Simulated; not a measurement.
# The copper atom (doublet): wave-function methods side by side, def2-SVPD

Aim: climb from Hartree-Fock through coupled cluster and multireference methods for the copper atom (doublet) at one geometry and basis, and see what each rung misses.

Program: an electronic-structure code, Gaussian basis. Level of theory: def2-SVPD, core rule «outside noble gas», up to 9 orbitals frozen. These are calculated values, not measurements.

The runs, in order: UHF; CCSD(T) on ROHF; CCSD(T) on UHF; CISD; CCSDT(Q) on ROHF; CCSDT(Q) on UHF; CASSCF and MRCISD+Q, 11 electrons in 6 orbitals; CASSCF and MRCISD+Q(relaxed), 11 electrons in 6 orbitals; CASSCF and NEVPT4(SD), 11 electrons in 6 orbitals; CASSCF and NEVPT2, 11 electrons in 6 orbitals.

## Step 1: The atom

A free atom, in its lowest state of this spin that the program finds.

1 atom, charge 0, spin multiplicity 2.

In the tables R marks a restricted open-shell determinant and U an unrestricted one; 'valence' is the active space of 11 electrons in 6 orbitals; energies count from the table's Hartree-Fock row.

## Step 2: UHF

File in.yaml:

```yaml
crystal:
  periodic: [false, false, false]
  atoms:
    - {symbol: Cu, position_ang: [0.000000, 0.000000, 0.000000]}
basis:
  gaussian: {orbitals: def2-SVPD}
magnetization: {spin_polarized: true, initial_magnetization: 1}
hamiltonian: {xc: hf}
output: {orbitals: {seedname: orbitals}}
```

Command:

```console
$ dft run in.yaml --threads 1 --pin off --events-out ev --progress --plain --max-ram 2393MiB
```

Standard output:

```text
Functional definition: HF
  name "HF"
  cite "Fock, Z. Phys. 61, 126 (1930) doi:10.1007/BF01340294"
  parent pbe
  exchange = exact_x
  correlation = 0
257 factors; integrals over basis functions are off by at most 1.4e-4 eV
mean field evaluation 1: about -44587.7174 eV, gradient 3.3e1 eV
mean field evaluation 2: about -44587.7189 eV, gradient 3.3e1 eV
mean field evaluation 4: about -44590.9499 eV, gradient 1.5e0 eV
mean field evaluation 8: about -44590.9914 eV, gradient 2.8e-5 eV
mean field evaluation 16: about -44588.3208 eV, gradient 5.7e-1 eV
mean field evaluation 32: about -44579.4081 eV, gradient 4.4e1 eV
mean field evaluation 64: about -44585.4134 eV, gradient 2.3e1 eV
mean field evaluation 96: about -44587.0352 eV, gradient 1.4e1 eV
mean field evaluation 128: about -44588.1966 eV, gradient 2.1e0 eV
mean field evaluation 160: about -44588.1325 eV, gradient 2.0e0 eV
mean field evaluation 192: about -44590.7358 eV, gradient 1.2e-3 eV
mean field -44590.99145974 eV, -1638.6887112857 hartree, gradient 7.0e-5 eV, S^2 0.750547; 2 other end points of the search recorded, 0 dependent functions left out
reference -44590.99145974 eV, -1638.6887112857 hartree; 15, 14 occupied and 19, 20 virtual orbitals, 257 factors
Total energy: -44590.99145974 eV, -1638.6887112857 hartree
```

Run time: 0.57 s. Hardware: 1 thread of Arm Neoverse V2, shared host.

From the report: ⟨S²⟩ of the determinant 0.751 (pure doublet: 0.75).

## Step 3: CCSD(T) on ROHF

File in.yaml:

```yaml
crystal:
  periodic: [false, false, false]
  atoms:
    - {symbol: Cu, position_ang: [0.000000, 0.000000, 0.000000]}
basis:
  gaussian: {orbitals: def2-SVPD}
magnetization: {spin_polarized: false, initial_magnetization: 1}
correlation: {method: ccsd_t, electrons: outside_noble_gas}
```

The command is unchanged.

Standard output, shortened:

```text
Functional definition: HF
  name "HF"
  cite "Fock, Z. Phys. 61, 126 (1930) doi:10.1007/BF01340294"
  parent pbe
[...]
257 factors; integrals over basis functions are off by at most 1.4e-4 eV
[...]
mean field -44590.98448369 eV, -1638.6884549208 hartree, gradient 2.4e-6 eV, S^2 0.750000; 8 other end points of the search recorded, 0 dependent functions left out
[...]
determinant -44590.98448369 eV, -1638.6884549208 hartree, with singles and doubles -44597.86328973 eV, -1638.9412463800 hartree
determinant -44590.67055572 eV, -1638.6769182806 hartree, with singles and doubles -44596.50167421 eV, -1638.8912079327 hartree
determinant -44590.67007880 eV, -1638.6769007542 hartree, with singles and doubles -44596.50125259 eV, -1638.8911924385 hartree
determinant -44589.88238217 eV, -1638.6479534369 hartree, with singles and doubles -44597.72423799 eV, -1638.9361363230 hartree
determinant -44588.00535420 eV, -1638.5789739313 hartree, with singles and doubles -44594.67040354 eV, -1638.8239099769 hartree
determinant -44590.98448369 eV, -1638.6884549208 hartree, with singles and doubles -44597.86317406 eV, -1638.9412421293 hartree
determinant -44589.88238217 eV, -1638.6479534369 hartree, with singles and doubles -44598.00709065 eV, -1638.9465309666 hartree
9 core orbitals not correlated: weight in the atoms' cores, before any rotation towards them, 1.000 or more for the frozen orbitals, at most 0.000 for the correlated occupied ones
reference -44590.98448369 eV, -1638.6884549208 hartree; 6, 5 occupied and 19, 20 virtual orbitals, 257 factors
second order -7.71542587 eV of doubles, -0.00302993 eV of singles
cycle   1  -6.87869212 eV  change   -1.8e-6 eV  update   1.2e-6
perturbative correction -0.31687549 eV, -0.0116449595 hartree
Total energy: -44598.18005130 eV, -1638.9528871532 hartree
```

Run time: 2.3 s. Hardware: 1 thread of Arm Neoverse V2, shared host.

From the report: correlation -7.1956 eV; T1 0.012; largest double amplitude 0.04.

## Step 4: CCSD(T) on UHF

File in.yaml:

```yaml
crystal:
  periodic: [false, false, false]
  atoms:
    - {symbol: Cu, position_ang: [0.000000, 0.000000, 0.000000]}
basis:
  gaussian: {orbitals: def2-SVPD}
magnetization: {spin_polarized: true, initial_magnetization: 1}
correlation: {method: ccsd_t, electrons: outside_noble_gas}
```

The command is unchanged.

Standard output, shortened:

```text
Functional definition: HF
  name "HF"
  cite "Fock, Z. Phys. 61, 126 (1930) doi:10.1007/BF01340294"
  parent pbe
[...]
257 factors; integrals over basis functions are off by at most 1.4e-4 eV
[...]
mean field -44590.99145974 eV, -1638.6887112857 hartree, gradient 2.2e-6 eV, S^2 0.750547; 16 other end points of the search recorded, 0 dependent functions left out
determinant -44590.99145974 eV, -1638.6887112857 hartree, with singles and doubles -44597.86424689 eV, -1638.9412815552 hartree
determinant -44590.73581711 eV, -1638.6793165926 hartree, with singles and doubles -44596.55244970 eV, -1638.8930738976 hartree
determinant -44590.73580080 eV, -1638.6793159933 hartree, with singles and doubles -44596.55240279 eV, -1638.8930721737 hartree
determinant -44590.73574941 eV, -1638.6793141044 hartree, with singles and doubles -44596.55225931 eV, -1638.8930669009 hartree
[...]
determinant -44588.01201797 eV, -1638.5792188204 hartree, with singles and doubles -44594.67159370 eV, -1638.8239537142 hartree
determinant -44586.97798384 eV, -1638.5412187671 hartree, with singles and doubles -44593.10946104 eV, -1638.7665463980 hartree
determinant -44586.90841067 eV, -1638.5386620001 hartree, with singles and doubles -44593.17946378 eV, -1638.7691189511 hartree
9 core orbitals not correlated: weight in the atoms' cores, before any rotation towards them, 1.000 or more for the frozen orbitals, at most 0.000 for the correlated occupied ones
reference -44590.99145974 eV, -1638.6887112857 hartree; 6, 5 occupied and 19, 20 virtual orbitals, 257 factors
second order -7.71350758 eV of doubles, -0.00000000 eV of singles
cycle   1  -6.87263774 eV  change    1.5e-4 eV  update   1.2e-4
[...]
cycle   3  -6.87267203 eV  change   -6.2e-6 eV  update   1.3e-5
perturbative correction -0.31714615 eV, -0.0116549060 hartree
Total energy: -44598.18127792 eV, -1638.9529322304 hartree
```

Wall time 4.2 s (1 thread of Arm Neoverse V2, shared host).

From the report: ⟨S²⟩ of the determinant 0.751 (pure doublet: 0.75); correlation -7.1898 eV; T1 0.011; largest double amplitude 0.04.

## Step 5: CISD

File in.yaml:

```yaml
crystal:
  periodic: [false, false, false]
  atoms:
    - {symbol: Cu, position_ang: [0.000000, 0.000000, 0.000000]}
basis:
  gaussian: {orbitals: def2-SVPD}
magnetization: {spin_polarized: false, initial_magnetization: 1}
correlation: {active_space: {ras: {orbitals: [5, 1, 19], electrons: 11, max_holes: 2, max_particles: 2}, fixed_orbitals: true}}
```

Launched as before.

Standard output:

```text
Functional definition: HF
  name "HF"
  cite "Fock, Z. Phys. 61, 126 (1930) doi:10.1007/BF01340294"
  parent pbe
  exchange = exact_x
  correlation = 0
257 factors; integrals over basis functions are off by at most 1.4e-4 eV
mean field evaluation 1: about -44587.7675 eV, gradient 4.7e1 eV
mean field evaluation 2: about -44587.7675 eV, gradient 4.7e1 eV
mean field evaluation 4: about -44590.9654 eV, gradient 1.5e0 eV
mean field evaluation 8: about -44590.9845 eV, gradient 3.9e-5 eV
mean field evaluation 16: about -44590.5647 eV, gradient 5.1e0 eV
mean field evaluation 32: about -44590.6498 eV, gradient 1.4e-1 eV
mean field evaluation 64: about -44590.6705 eV, gradient 5.9e-3 eV
mean field -44590.98448369 eV, -1638.6884549208 hartree, gradient 2.4e-6 eV, S^2 0.750000; 4 other end points of the search recorded, 0 dependent functions left out
reference -44590.98448369 eV, -1638.6884549208 hartree; 15, 14 occupied and 19, 20 virtual orbitals, 257 factors
state -44597.58683294 eV, -1638.9310867806 hartree
Total energy: -44597.58683294 eV, -1638.9310867806 hartree
```

It took 1.6 s on 1 thread of Arm Neoverse V2, shared host.

From the report: 3,301 determinants.

## Step 6: CCSDT(Q) on ROHF

File in.yaml:

```yaml
crystal:
  periodic: [false, false, false]
  atoms:
    - {symbol: Cu, position_ang: [0.000000, 0.000000, 0.000000]}
basis:
  gaussian: {orbitals: def2-SVPD}
magnetization: {spin_polarized: false, initial_magnetization: 1}
correlation: {method: ccsdt_q, electrons: outside_noble_gas}
```

Launched as before.

Standard output, shortened:

```text
Functional definition: HF
  name "HF"
  cite "Fock, Z. Phys. 61, 126 (1930) doi:10.1007/BF01340294"
  parent pbe
[...]
350 factors; integrals over basis functions are off by at most 4.1e-8 eV
[...]
mean field -44590.98448635 eV, -1638.6884550185 hartree, gradient 5.7e-7 eV, S^2 0.750000; 8 other end points of the search recorded, 0 dependent functions left out
[...]
determinant -44590.98448635 eV, -1638.6884550185 hartree, with singles and doubles -44597.86331794 eV, -1638.9412474168 hartree
determinant -44590.67055519 eV, -1638.6769182610 hartree, with singles and doubles -44596.50170394 eV, -1638.8912090251 hartree
determinant -44590.67007828 eV, -1638.6769007350 hartree, with singles and doubles -44596.50128515 eV, -1638.8911936349 hartree
determinant -44589.88238280 eV, -1638.6479534602 hartree, with singles and doubles -44597.72425963 eV, -1638.9361371182 hartree
determinant -44588.00536757 eV, -1638.5789744226 hartree, with singles and doubles -44594.67043922 eV, -1638.8239112882 hartree
determinant -44590.98448635 eV, -1638.6884550185 hartree, with singles and doubles -44597.86320236 eV, -1638.9412431692 hartree
determinant -44589.88238280 eV, -1638.6479534602 hartree, with singles and doubles -44598.00712930 eV, -1638.9465323869 hartree
9 core orbitals not correlated: weight in the atoms' cores, before any rotation towards them, 1.000 or more for the frozen orbitals, at most 0.000 for the correlated occupied ones
reference -44590.98448635 eV, -1638.6884550185 hartree; 6, 5 occupied and 19, 20 virtual orbitals, 350 factors
second order -7.71546110 eV of doubles, -0.00303005 eV of singles
cycle   1  -6.53137756 eV  change     1.2e0 eV  update   1.0e-1
[...]
cycle  15  -7.17510934 eV  change   -6.3e-7 eV  update   6.8e-7
perturbative correction 0.05850399 eV, 0.0021499820 hartree
Total energy: -44598.10109170 eV, -1638.9499854412 hartree
```

Wall time 8 s (1 thread of Arm Neoverse V2, shared host).

From the report: correlation -7.1166 eV; T1 0.011; largest double amplitude 0.04.

## Step 7: CCSDT(Q) on UHF

File in.yaml:

```yaml
crystal:
  periodic: [false, false, false]
  atoms:
    - {symbol: Cu, position_ang: [0.000000, 0.000000, 0.000000]}
basis:
  gaussian: {orbitals: def2-SVPD}
magnetization: {spin_polarized: true, initial_magnetization: 1}
correlation: {method: ccsdt_q, electrons: outside_noble_gas}
```

The command is unchanged.

Standard output, shortened:

```text
Functional definition: HF
  name "HF"
  cite "Fock, Z. Phys. 61, 126 (1930) doi:10.1007/BF01340294"
  parent pbe
[...]
350 factors; integrals over basis functions are off by at most 4.1e-8 eV
[...]
mean field -44590.99146267 eV, -1638.6887113936 hartree, gradient 7.2e-7 eV, S^2 0.750547; 16 other end points of the search recorded, 0 dependent functions left out
determinant -44590.99146267 eV, -1638.6887113936 hartree, with singles and doubles -44597.86427520 eV, -1638.9412825955 hartree
determinant -44590.73581684 eV, -1638.6793165827 hartree, with singles and doubles -44596.55248012 eV, -1638.8930750153 hartree
determinant -44590.73580054 eV, -1638.6793159836 hartree, with singles and doubles -44596.55243309 eV, -1638.8930732870 hartree
determinant -44590.73571279 eV, -1638.6793127588 hartree, with singles and doubles -44596.55218529 eV, -1638.8930641807 hartree
[...]
determinant -44588.01203144 eV, -1638.5792193155 hartree, with singles and doubles -44594.67163139 eV, -1638.8239550995 hartree
determinant -44586.97799355 eV, -1638.5412191239 hartree, with singles and doubles -44593.10949359 eV, -1638.7665475942 hartree
determinant -44586.90841992 eV, -1638.5386623402 hartree, with singles and doubles -44593.17949815 eV, -1638.7691202142 hartree
9 core orbitals not correlated: weight in the atoms' cores, before any rotation towards them, 1.000 or more for the frozen orbitals, at most 0.000 for the correlated occupied ones
reference -44590.99146267 eV, -1638.6887113936 hartree; 6, 5 occupied and 19, 20 virtual orbitals, 350 factors
second order -7.71354287 eV of doubles, -0.00000000 eV of singles
cycle   1  -6.52537314 eV  change     1.2e0 eV  update   1.0e-1
[...]
cycle  15  -7.16939486 eV  change   -7.5e-7 eV  update   7.0e-7
perturbative correction 0.05440206 eV, 0.0019992388 hartree
Total energy: -44598.10645547 eV, -1638.9501825563 hartree
```

Run time: 9 s. Hardware: 1 thread of Arm Neoverse V2, shared host.

From the report: ⟨S²⟩ of the determinant 0.751 (pure doublet: 0.75); correlation -7.1150 eV; T1 0.011; largest double amplitude 0.04.

(Part 1 of 2 ends here.)
